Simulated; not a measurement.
# CuSbPbS3 (Bournonite): further runs on the relaxed cell

The task, for CuSbPbS3 (Bournonite): see how the gap depends on the functional.

Method: DFT PBE, scalar-relativistic, plane waves, PAW.

## 1. The structure to begin with

It takes space group Pmn2_1 (No. 31, orthorhombic). The conventional cell has a = 7.851 Å, b = 8.309 Å, c = 9.100 Å, α = 90.00°, β = 90.00°, γ = 90.00°. Around Cu (site symmetry 1) lie 4 S at 2.30 to 2.37 Å. Sb (site symmetry m) has 3 S at 2.49 to 2.51 Å as nearest neighbours. Sb (site symmetry m) is surrounded by 3 S at 2.48 to 2.49 Å. Pb (site symmetry m) has 4 S at 2.81 to 3.16 Å as nearest neighbours. Around Pb (site symmetry m) lie 3 S at 2.85 to 2.86 Å. Around S (site symmetry m) lie 2 Cu at 2.30 Å and 1 Sb at 2.48 Å and 1 Pb at 2.85 Å. Around S (site symmetry m) lie 2 Cu at 2.37 Å and 1 Sb at 2.51 Å and 2 Pb at 2.85 to 3.16 Å. Around S (site symmetry 1) lie 1 Cu at 2.34 Å and 1 Sb at 2.49 Å and 1 Pb at 2.81 Å. Only part of the 9 independent sites is listed.

As a file:

```cif
data_structure
_symmetry_space_group_name_H-M 'P 1'
_symmetry_Int_Tables_number 1
_cell_length_a 7.8510
_cell_length_b 8.3089
_cell_length_c 9.1004
_cell_angle_alpha 90.000
_cell_angle_beta 90.000
_cell_angle_gamma 90.000
_cell_volume 593.65
loop_
_atom_site_label
_atom_site_type_symbol
_atom_site_fract_x
_atom_site_fract_y
_atom_site_fract_z
_atom_site_occupancy
Cu1 Cu 0.24088 0.27701 0.41621 1
Cu2 Cu 0.75912 0.27701 0.41621 1
Cu3 Cu 0.74088 0.72299 0.91621 1
Cu4 Cu 0.25912 0.72299 0.91621 1
Sb1 Sb 0.50000 0.07178 0.05429 1
Sb2 Sb 0.00000 0.92822 0.55429 1
Sb3 Sb 0.00000 0.50925 0.15810 1
Sb4 Sb 0.50000 0.49075 0.65810 1
Pb1 Pb 0.00000 0.07253 0.00383 1
Pb2 Pb 0.50000 0.92747 0.50383 1
Pb3 Pb 0.50000 0.54724 0.17929 1
Pb4 Pb 0.00000 0.45276 0.67929 1
S1 S 0.00000 0.24087 0.27619 1
S2 S 0.50000 0.75913 0.77619 1
S3 S 0.50000 0.22693 0.29065 1
S4 S 0.00000 0.77307 0.79065 1
S5 S 0.23616 0.11263 0.62514 1
S6 S 0.76384 0.11263 0.62514 1
S7 S 0.73616 0.88737 0.12514 1
S8 S 0.26384 0.88737 0.12514 1
S9 S 0.26471 0.55210 0.48343 1
S10 S 0.73529 0.55210 0.48343 1
S11 S 0.76471 0.44790 0.98343 1
S12 S 0.23529 0.44790 0.98343 1
```

It is the result of an earlier relaxation at this level (volume 24.74 Å³/atom; gap on the mesh: 0.69 eV).

## 2. Level of theory: r2SCAN

input.yaml reads:

```yaml
crystal:
  lattice:
    - [7.8509730454, 0.0, 0.0]
    - [0.0, 8.3089108213, 0.0]
    - [0.0, 0.0, 9.1003833123]
  atoms:
    - { symbol: Cu, position: [0.2408796423, 0.2770074449, 0.4162144108] }
    - { symbol: Cu, position: [0.7591203577, 0.2770074449, 0.4162144108] }
    - { symbol: Cu, position: [0.7408796423, 0.7229925551, 0.9162144108] }
    - { symbol: Cu, position: [0.2591203577, 0.7229925551, 0.9162144108] }
    - { symbol: Sb, position: [0.5, 0.0717830086, 0.054294363] }
    - { symbol: Sb, position: [0.0, 0.9282169914, 0.554294363] }
    - { symbol: Sb, position: [0.0, 0.5092511439, 0.1581022043] }
    - { symbol: Sb, position: [0.5, 0.4907488561, 0.6581022043] }
    - { symbol: Pb, position: [0.0, 0.0725250164, 1.0038340529] }
    - { symbol: Pb, position: [0.5, 0.9274749836, 0.5038340529] }
    - { symbol: Pb, position: [0.5, 0.5472404494, 0.1792922895] }
    - { symbol: Pb, position: [0.0, 0.4527595506, 0.6792922895] }
    - { symbol: S, position: [0.0, 0.2408742423, 0.276189034] }
    - { symbol: S, position: [0.5, 0.7591257577, 0.776189034] }
    - { symbol: S, position: [0.5, 0.226926002, 0.2906524557] }
    - { symbol: S, position: [0.0, 0.773073998, 0.7906524557] }
    - { symbol: S, position: [0.2361603656, 0.1126256854, 0.6251366158] }
    - { symbol: S, position: [0.7638396344, 0.1126256854, 0.6251366158] }
    - { symbol: S, position: [0.7361603656, 0.8873743146, 0.1251366158] }
    - { symbol: S, position: [0.2638396344, 0.8873743146, 0.1251366158] }
    - { symbol: S, position: [0.2647112658, 0.5521000872, 0.4834267737] }
    - { symbol: S, position: [0.7352887342, 0.5521000872, 0.4834267737] }
    - { symbol: S, position: [0.7647112658, 0.4478999128, 0.9834267737] }
    - { symbol: S, position: [0.2352887342, 0.4478999128, 0.9834267737] }
basis:
  ecutwfc: 500
kpoints:
  mp_grid: { grid: [4, 4, 4] }
  band_path:
    path:
      - [[0.0, 0.0, 0.0], [0.5, 0.0, 0.0], [0.5, 0.5, 0.0], [0.0, 0.5, 0.0], [0.0, 0.0, 0.0], [0.0, 0.0, 0.5], [0.5, 0.0, 0.5], [0.5, 0.5, 0.5], [0.0, 0.5, 0.5], [0.0, 0.0, 0.5]]
      - [[0.5, 0.0, 0.0], [0.5, 0.0, 0.5]]
      - [[0.0, 0.5, 0.0], [0.0, 0.5, 0.5]]
      - [[0.5, 0.5, 0.0], [0.5, 0.5, 0.5]]
    npoints: 10
hamiltonian:
  xc: r2scan
scf:
  occupations: { method: gaussian, width: 0.02 }
  n_extra_bands: 60
output:
  forces: true
  stress: true
  eigenvalues: true
  populations: true
  dos: { projected: true, de: 0.02, nscf_kmesh: { grid: [6, 6, 6] } }
  bader: false
  write_density: true
  write_potential: true
  elf: true
  volumetric_format: npy
```

Launch:

```bash
> dft run input.yaml --threads 8 --pin off --max-ram 22528MiB --backend cpu --events-out ev --progress --plain --runs-dir out
```

The program printed:

```text
Warning: RAYON_NUM_THREADS=8 ignored (pool sized by the plan → 8); use --threads N
scf.n_extra_bands = 60 over 132 filled bands (N_el = 264.0): the run solves 192 bands
Engine: dft, x86_64-unknown-linux-gnu
Pseudopotentials: kind: paw
Pseudopotential: Cu, paw, valence charge 19, recommended cutoff 500 eV (meta_gga), Cu.paw
Pseudopotential: Sb, paw, valence charge 15, recommended cutoff 500 eV (meta_gga), Sb.paw
Pseudopotential: Pb, paw, valence charge 14, recommended cutoff 500 eV (meta_gga), Pb.paw
Pseudopotential: S, paw, valence charge 6, recommended cutoff 500 eV (meta_gga), S.paw
Functional definition: r2SCAN
  parameter k0 = 0.174
  parameter k1 = 0.065
  parameter a1 = 4.9479
  exchange = r2scan_x(k0 = k0, k1 = k1, a1 = a1)
  correlation = r2scan_c
Crystal: 24 atoms, lattice volume = 593.646 Å³
Basis set: ecut = 500 eV, 15131 PW (Γ), exchange–correlation on 240×256×288 points (64 copies of the dense FFT grid, shifted against one another)
Bands: 192, of which v1, the nominal top of the filled ones, is band 132 counted from 1 (131 counted from 0)
Symmetry: 4 space group operations
Space group: Pmn21 (ITA 31), of the structure as read, at distance tolerance 8.4e-5 Å
k-points: 27 of 64 (time reversal used)
Non-local potential: Cu, projectors of the file, l = 0: 3, l = 1: 2, l = 2: 3, l = 3: 1
Non-local potential: Sb, projectors of the file, l = 0: 2, l = 1: 2, l = 2: 2, l = 3: 2
Non-local potential: Pb, projectors of the file, l = 0: 2, l = 1: 2, l = 2: 2, l = 3: 2
Non-local potential: S, projectors of the file, l = 0: 2, l = 1: 2, l = 2: 2
PAW form: soft (Blöchl's): semilocal exchange-correlation on the pseudo side does not see the compensation charge
PAW frozen core: Cu, regenerated for the run's functional (the file was generated under x = pbe(κ = 0.804, μ = 0.2195149727645171), c = pbe(β = 0.06672455060314922))
PAW frozen core: Sb, regenerated for the run's functional (the file was generated under x = pbe(κ = 0.804, μ = 0.2195149727645171), c = pbe(β = 0.06672455060314922))
PAW frozen core: Pb, regenerated for the run's functional (the file was generated under x = pbe(κ = 0.804, μ = 0.2195149727645171), c = pbe(β = 0.06672455060314922))
PAW frozen core: S, regenerated for the run's functional (the file was generated under x = pbe(κ = 0.804, μ = 0.2195149727645171), c = pbe(β = 0.06672455060314922))
PAW one-centre angular grid: Cu, 590 points (default); XC on 160 Gauss nodes
PAW one-centre angular grid: Sb, 590 points (default); XC on 160 Gauss nodes
PAW one-centre angular grid: Pb, 590 points (default); XC on 160 Gauss nodes
PAW one-centre angular grid: S, 302 points (default); XC on 160 Gauss nodes
Initial density: superposition of atomic densities (neutral atoms: chi_scale 0, normalization atom), corrected by the library's trained network
Initial wavefunctions: pseudopotential atomic-orbital guess
Functional: x = r2scan, c = r2scan; τ floored in thin density (d = 2e-4 eV/Å³)
SCF iter   1: F=—  HF=-111085.393408 eV  |F-HF|=—  |Δ(HF+E_count)|=         —  Δρ=1.84e-2  dr2=1.42e0  dr2_τ=8.47e-2  ethr=1.77e-3  ⟨swp⟩=6.0  Hψ=21894  notcnv=0  defer=932
preconditioner: auto → Resta (q_TF=auto, 2.384 Å⁻¹)  ε∞=3.4  [insulator: Δε(μ)=1.246 eV  Ē_g=13.705 eV  σ=0.020 eV  W_gap=1.00  n_scr=140 (ndim 8)  ℏωp=21.1 eV  f_vac=0.040  D(μ)=0.00/eV (n_scr^D=0)  ε∞_Penn≈3.4]
SCF iter   2: F=—  HF=-111085.641044 eV  |F-HF|=—  |Δ(HF+E_count)|=   2.48e-1  Δρ=2.07e-2  dr2=1.73e0  dr2_τ=1.02e-2  ethr=5.38e-4  ⟨swp⟩=2.0  Hψ=9700  notcnv=0  defer=1451
SCF iter   3: F=—  HF=-111085.311612 eV  |F-HF|=—  |Δ(HF+E_count)|=   3.29e-1  Δρ=2.95e-3  dr2=4.03e-2  dr2_τ=5.64e-4  ethr=5.38e-4  ⟨swp⟩=2.0  Hψ=7157  notcnv=0  defer=1447
SCF iter   4: F=—  HF=-111085.305461 eV  |F-HF|=—  |Δ(HF+E_count)|=   6.15e-3  Δρ=2.81e-3  dr2=3.64e-2  dr2_τ=2.91e-4  ethr=1.53e-5  ⟨swp⟩=2.1  Hψ=6506  notcnv=0  defer=1447
SCF iter   5: F=—  HF=-111085.302000 eV  |F-HF|=—  |Δ(HF+E_count)|=   3.46e-3  Δρ=9.32e-4  dr2=4.03e-3  dr2_τ=2.10e-5  ethr=1.38e-5  ⟨swp⟩=2.0  Hψ=4505  notcnv=0  defer=1447
SCF iter   6: F=—  HF=-111085.301776 eV  |F-HF|=—  |Δ(HF+E_count)|=   2.25e-4  Δρ=1.93e-4  dr2=1.71e-4  dr2_τ=2.94e-6  ethr=1.53e-6  ⟨swp⟩=2.0  Hψ=5156  notcnv=0  defer=1447
SCF iter   7: F=—  HF=-111085.301783 eV  |F-HF|=—  |Δ(HF+E_count)|=   7.45e-6  Δρ=1.17e-4  dr2=6.48e-5  dr2_τ=2.86e-7  ethr=6.48e-8  ⟨swp⟩=1.7  Hψ=4130  notcnv=0  defer=1447
SCF iter   8: F=—  HF=-111085.301987 eV  |F-HF|=—  |Δ(HF+E_count)|=   2.04e-4  Δρ=1.08e-5  dr2=1.10e-6  dr2_τ=7.02e-8  ethr=2.45e-8  ⟨swp⟩=2.0  Hψ=5683  notcnv=0  defer=1447
SCF iter   9: F=—  HF=-111085.301987 eV  |F-HF|=—  |Δ(HF+E_count)|=   1.14e-8  Δρ=7.49e-6  dr2=2.68e-7  dr2_τ=4.81e-9  ethr=4.16e-10  ⟨swp⟩=2.0  Hψ=5730  notcnv=0  defer=1447
SCF iter  10: F=-111085.301987 eV  HF=-111085.301987 eV  |F-HF|=4.22e-10  |Δ(HF+E_count)|=   2.67e-8  Δρ=1.13e-6  dr2=1.04e-8  dr2_τ=4.08e-10  ethr=3.79e-11  ⟨swp⟩=20.1  Hψ=46448  notcnv=0
SCF 1 converged in 10 iterations: F = -111085.301987 eV  dr2 = 1.04e-8
NSCF: frozen V_eff on 124 k-points
NSCF: frozen V_eff on 64 k-points
SCF converged after 10 iterations
Free energy (F): -111085.301987 eV
Harris-Foulkes:  -111085.301987 eV  (|F-HF|=4.22e-10)
Internal energy: -111085.301987 eV  (E = F + TS)
E sigma→0 (E₀):  -111085.301987 eV
Fermi energy:    7.813588 eV
--- Per-component energies (eV) ---
  E_band       = -3379.511115
  E_kinetic    = 4436.804078
  E_local      = -39778.233003  (includes V_loc(G=0)·N_el)
  E_nonlocal   = 4811.669792
  E_hartree    = 17531.335975
  E_xc         = -2768.813657
  E_vxc        = -2607.830064  (∫ρ·V_xc dr)
  E_paw        = -74188.064107  (= ΣΔE_a)
  E_vpaw       = -5462.155383  (= ΣTr[D̂ρ^β])
  E_aug_tail   = 0.000683  (compensation charges beyond the density's cutoff)
  E_vtau       = 157.547293  (kinetic-family band-sum trace: ∫τ·v_τ [+ j·A + Jᵃ·Aᵃ] dr)
  E_ewald      = -21133.366272
  E_core_change = 3.364525  (= ΣΔE_core)
  E_smearing   = -0.000000  (= −TS)
  E_closure    = -0.000000  (closes the sum)
  Σ components = -111085.301987   (vs F -111085.301987, Δ=0.00e0)
--- Forces (eV/Å), atoms counted from 1 ---
  atom   1  Cu    -0.00371214    -0.00641640    -0.00358891
  atom   2  Cu     0.00371214    -0.00641640    -0.00358891
  atom   3  Cu    -0.00371214     0.00641640    -0.00358891
  atom   4  Cu     0.00371214     0.00641640    -0.00358891
  atom   5  Sb    -0.00000000    -0.14220075     0.24035073
  atom   6  Sb     0.00000000     0.14220075     0.24035073
  atom   7  Sb     0.00000000    -0.25463597    -0.16918143
  atom   8  Sb     0.00000000     0.25463597    -0.16918143
  atom   9  Pb     0.00000000    -0.05644918     0.09055703
  atom  10  Pb     0.00000000     0.05644918     0.09055703
  atom  11  Pb     0.00000000    -0.08238604    -0.03597183
  atom  12  Pb     0.00000000     0.08238604    -0.03597183
  atom  13  S      0.00000000     0.17652589    -0.05276731
  atom  14  S      0.00000000    -0.17652589    -0.05276731
  atom  15  S      0.00000000    -0.01276437    -0.11894747
  atom  16  S      0.00000000     0.01276437    -0.11894747
  atom  17  S     -0.08549732    -0.12673755    -0.13046104
  atom  18  S      0.08549732    -0.12673755    -0.13046104
  atom  19  S     -0.08549732     0.12673755    -0.13046104
  atom  20  S      0.08549732     0.12673755    -0.13046104
  atom  21  S      0.10409770    -0.12924431     0.15702371
  atom  22  S     -0.10409770    -0.12924431     0.15702371
  atom  23  S      0.10409770     0.12924431     0.15702371
  atom  24  S     -0.10409770     0.12924431     0.15702371
  max |Σ_I F_I| component: 2.55e-5 eV/Å
--- Stress (GPa, compression-positive) ---
       -1.633402       0.000000       0.000000
        0.000000      -1.400564       0.000000
        0.000000       0.000000      -1.482247
  P = ⅓ Tr σ = -1.5054 GPa (-15.054 kbar)
--- Band table (eV; the first three rows and the last of 27) ---
  k-point 0: bands = ["-107.9102", "-107.9102", "-107.9102", "-107.9102", "-63.8053", "-63.8053", "-63.8052", "-63.8052", "-63.7547", "-63.7547", "-63.7547", "-63.7547", "-63.7213", "-63.7213", "-63.7212", "-63.7212", "-23.1532", "-23.1530", "-23.1500", "-23.1500", "-23.1016", "-23.1016", "-23.1008", "-23.1008", "-23.0713", "-23.0712", "-23.0631", "-23.0631", "-23.0272", "-23.0272", "-23.0249", "-23.0249", "-23.0176", "-23.0176", "-22.9816", "-22.9816", "-10.4509", "-10.4317", "-10.4311", "-10.4300", "-10.4027", "-10.4023", "-10.4009", "-10.3980", "-10.3904", "-10.3887", "-10.3801", "-10.3785", "-10.3758", "-10.3752", "-10.3518", "-10.3517", "-10.3302", "-10.3281", "-10.3214", "-10.3210", "-7.5105", "-6.9695", "-6.7338", "-6.6850", "-6.2930", "-6.0647", "-6.0370", "-5.9838", "-5.7925", "-5.6913", "-5.6416", "-5.5861", "-2.0172", "-1.9351", "-1.9073", "-1.6476", "-1.3653", "-1.1357", "-0.9312", "-0.0121", "1.7335", "2.0565", "2.1118", "2.2181", "2.2750", "2.5829", "2.7027", "2.8096", "2.9317", "3.1420", "3.2578", "3.3981", "3.4499", "3.5202", "3.6012", "3.7690", "3.8744", "3.9726", "4.0285", "4.0403", "4.0783", "4.1814", "4.1890", "4.3103", "4.3211", "4.4234", "4.4973", "4.5557", "4.5861", "4.6261", "4.8398", "4.9246", "5.2283", "5.2754", "5.4359", "5.6955", "5.7267", "5.7936", "5.8024", "5.8893", "5.9005", "5.9071", "5.9149", "6.0554", "6.1795", "6.2273", "6.3454", "6.3765", "6.3887", "6.5676", "6.5702", "6.7169", "6.8274", "6.9764", "7.1260", "7.3444", "8.2827", "8.3256", "8.9184", "9.0218", "9.2442", "9.3215", "9.5084", "9.6227", "9.7171", "9.7903", "10.0576", "10.2008", "10.2229", "10.5836", "10.8091", "10.8177", "10.9138", "11.0113", "11.1167", "11.2721", "11.6893", "11.8662", "12.0599", "12.0742", "12.4544", "12.4854", "12.5434", "12.6974", "13.0186", "13.6202", "13.7422", "14.0015", "14.1044", "14.2463", "14.2681", "14.6628", "14.7314", "15.0313", "15.0496", "15.2187", "15.3785", "15.4435", "15.4492", "15.7493", "15.7640", "15.8866", "16.0554", "16.2908", "16.3418", "16.3529", "16.5030", "16.7025", "16.8252", "16.9052", "16.9156", "17.0806", "17.1615", "17.2102", "17.3260", "17.4168"]
[... 3 lines left out ...]
--- Löwdin populations: 24 sites ---
  site symbol       q [e]
     0     Cu     18.3838
     1     Cu     18.3838
     2     Cu     18.3838
     3     Cu     18.3838
     4     Sb     14.2563
     5     Sb     14.2563
     6     Sb     14.2707
     7     Sb     14.2707
     8     Pb     13.4168
     9     Pb     13.4168
    10     Pb     13.4393
    11     Pb     13.4393
    12      S      6.5308
    13      S      6.5308
    14      S      6.5374
    15      S      6.5374
    16      S      6.5048
    17      S      6.5048
    18      S      6.5048
    19      S      6.5048
    20      S      6.5205
    21      S      6.5205
    22      S      6.5205
    23      S      6.5205
  spilling = 0.005533 (of n_electrons = 264.000000)
```

Wall time 3.6 min (8 threads of AMD EPYC 9R45 (Zen 5), shared host); peak memory 15 GiB.

By site:

```
atom  Löwdin electrons
 Cu1             18.38
 Cu2             18.38
 Cu3             18.38
 Cu4             18.38
 Sb5             14.26
 Sb6             14.26
 Sb7             14.27
 Sb8             14.27
 Pb9             13.42
Pb10             13.42
Pb11             13.44
Pb12             13.44
 S13              6.53
 S14              6.53
 S15              6.54
 S16              6.54
 S17              6.50
 S18              6.50
 S19              6.50
 S20              6.50
 S21              6.52
 S22              6.52
 S23              6.52
 S24              6.52
```

The Löwdin counts miss 1.46 of the 264 electrons, which the atomic orbitals do not span, so they are no charges.

bands.tsv at the labelled points (eV, zero at the valence-band top; the bands nearest the gap):

```tsv
point	band 129	band 130	band 131	band 132	band 133	band 134	band 135	band 136
Γ	-0.52	-0.37	-0.22	0.00	0.94	0.98	1.57	1.68
X	-0.63	-0.63	-0.56	-0.56	1.50	1.50	2.12	2.12
S	-0.59	-0.59	-0.41	-0.41	1.83	1.83	2.05	2.05
Y	-0.49	-0.44	-0.19	-0.15	1.12	1.24	1.37	1.82
Γ	-0.52	-0.37	-0.22	0.00	0.94	0.98	1.57	1.68
Z	-0.39	-0.39	-0.19	-0.19	1.72	1.72	1.73	1.73
U	-0.55	-0.55	-0.39	-0.39	1.75	1.75	1.81	1.81
R	-0.62	-0.62	-0.48	-0.48	1.56	1.56	1.89	1.89
T	-0.31	-0.31	-0.17	-0.17	1.21	1.21	1.84	1.84
Z	-0.39	-0.39	-0.19	-0.19	1.72	1.72	1.73	1.73
X	-0.63	-0.63	-0.56	-0.56	1.50	1.50	2.12	2.12
U	-0.55	-0.55	-0.39	-0.39	1.75	1.75	1.81	1.81
Y	-0.49	-0.44	-0.19	-0.15	1.12	1.24	1.37	1.82
T	-0.31	-0.31	-0.17	-0.17	1.21	1.21	1.84	1.84
S	-0.59	-0.59	-0.41	-0.41	1.83	1.83	2.05	2.05
R	-0.62	-0.62	-0.48	-0.48	1.56	1.56	1.89	1.89
```

Highest filled and lowest empty level along the path:

```
distance (1/Å)  highest filled (eV)  lowest empty (eV)
          0.00                 0.00               0.94
          0.16                -0.21               1.20
          0.32                -0.49               1.50
          0.48                -0.55               1.55
          0.63                -0.47               1.77
          0.78                -0.41               1.83
          0.94                -0.30               1.28
          1.10                -0.17               1.11
          1.25                -0.11               1.10
          1.41                -0.03               0.95
          1.56                 0.00               0.94
          1.69                -0.04               1.12
          1.83                -0.13               1.51
          1.98                -0.21               1.67
          2.14                -0.30               1.59
          2.30                -0.39               1.75
          2.45                -0.41               1.61
          2.60                -0.46               1.55
          2.76                -0.46               1.59
          2.92                -0.32               1.48
          3.08                -0.17               1.21
          3.23                -0.18               1.40
          3.38                -0.19               1.69
          3.49                -0.56               1.50
          3.63                -0.50               1.63
          3.77                -0.40               1.75
          3.87                -0.15               1.17
          4.01                -0.16               1.21
          4.15                -0.17               1.21
          4.25                -0.44               1.72
          4.39                -0.48               1.57
```

Counts of states by energy window (eV from the valence-band top), total and by projection:

```csv
from,to,total,Cu 3d,Sb 5p,Pb 6p,S 3p
-8,-7,1.68,0.01,0.02,0.02,0.23
-7,-6,0.00,0.00,0.00,0.00,0.00
-6,-5,7.76,0.25,1.48,0.39,4.73
-5,-4,16.17,1.08,2.52,1.14,10.07
-4,-3,26.68,5.81,1.50,1.31,16.75
-3,-2,19.00,5.02,1.35,1.06,9.78
-2,-1,23.36,16.45,0.93,0.57,4.41
-1,0,19.02,10.17,0.51,0.38,7.11
0,1,0.02,0.01,0.00,0.01,0.01
1,2,8.14,0.20,2.59,2.43,1.61
2,3,15.57,0.26,4.69,4.61,3.67
3,4,15.95,0.10,4.47,5.05,3.95
4,5,9.14,0.04,0.92,3.89,2.15
5,6,7.91,0.03,0.19,0.51,1.13
```

A further 150 or so states lie below the table's range.

Density in a lattice plane of the grid's cell (edges 8.31 and 9.10 Å, at 0.000 of the third edge), which holds Sb and Pb and S.

Ten even steps from '0' (0.01 e/Å³) to '9' (21.35 e/Å³):
```
0121000000000000000000
0000000000000000000000
0000000000000000000000
0000000000000000000000
0000000000100000000000
0000000002420000000000
0000000002320000000000
0000000000100000000133
1000000000000000000287
0000000000000000000022
0000000000000000000000
0000000000000000000000
0000000000000000000000
0000000000000000000000
0000000000000000000000
0000000000142000000000
0000000000395100000000
0000000000021000000000
0221000000000000000000
1341000000000000000000
```
Columns run along the first of these edges and rows up along the second, over one cell in 22 and 20 even steps from the bottom left corner. Atoms in the plane (fractional): Sb at (0.93, 0.55), Sb at (0.51, 0.16), Pb at (0.07, 0.00), Pb at (0.45, 0.68), S at (0.24, 0.28), S at (0.77, 0.79).

ELF in the same plane.

Ten even steps from ' ' (0.00) to '@' (0.90):
```
==....==++==..                ..::----....--
==++++++++--                ::++##%%%%**::::
::==++++--      ........  ..++%%####@@@@**..
              --======--::::##@@==  ==@@%%--
            ::++++==--==--::##@@##--**@@##--
....        --++==      ==::==%%@@%%@@%%++--
::::..      ::====    ..==::..==++****--::::
::::::..    ..--====--==--::    ..----::    
..::::        ..::----::..      ::++==..    
----..                          --##**--  ..
++--    ..::::..                ::%%%%##++++
++..  --**####**--                ==@@@@@@%%
    ==##@@@@@@%%**::  ..::....      ::++++--
  ::##@@##..::####==--++##%%%%==            
  ::##@@%%::--%%%%==----==**@@%%--          
  ..++@@@@@@%%@@##--..    ==##@@==          
....::--**%%##**==::      ::**%%--          
--====--::::::::::::::  ..==**++..        ::
==....--==::    ..::::::------..        ..--
::    ..====..    ..::::....            ..==
```
Columns run along the first of these edges and rows up along the second, over one cell in 22 and 20 even steps from the bottom left corner. Atoms in the plane (fractional): Sb at (0.93, 0.55), Sb at (0.51, 0.16), Pb at (0.07, 0.00), Pb at (0.45, 0.68), S at (0.24, 0.28), S at (0.77, 0.79).

Both are smooth fields of the valence electrons: close to the nuclei they are not physical.

The highest ELF values outside the cores: 0.92 beside S, off the lines to its neighbours, 0.9 Å from S; 0.91 in the shell around S, 0.8 Å from S; 0.89 on the S–Cu line, 0.7 Å from S.

[end of part 1 of 2]
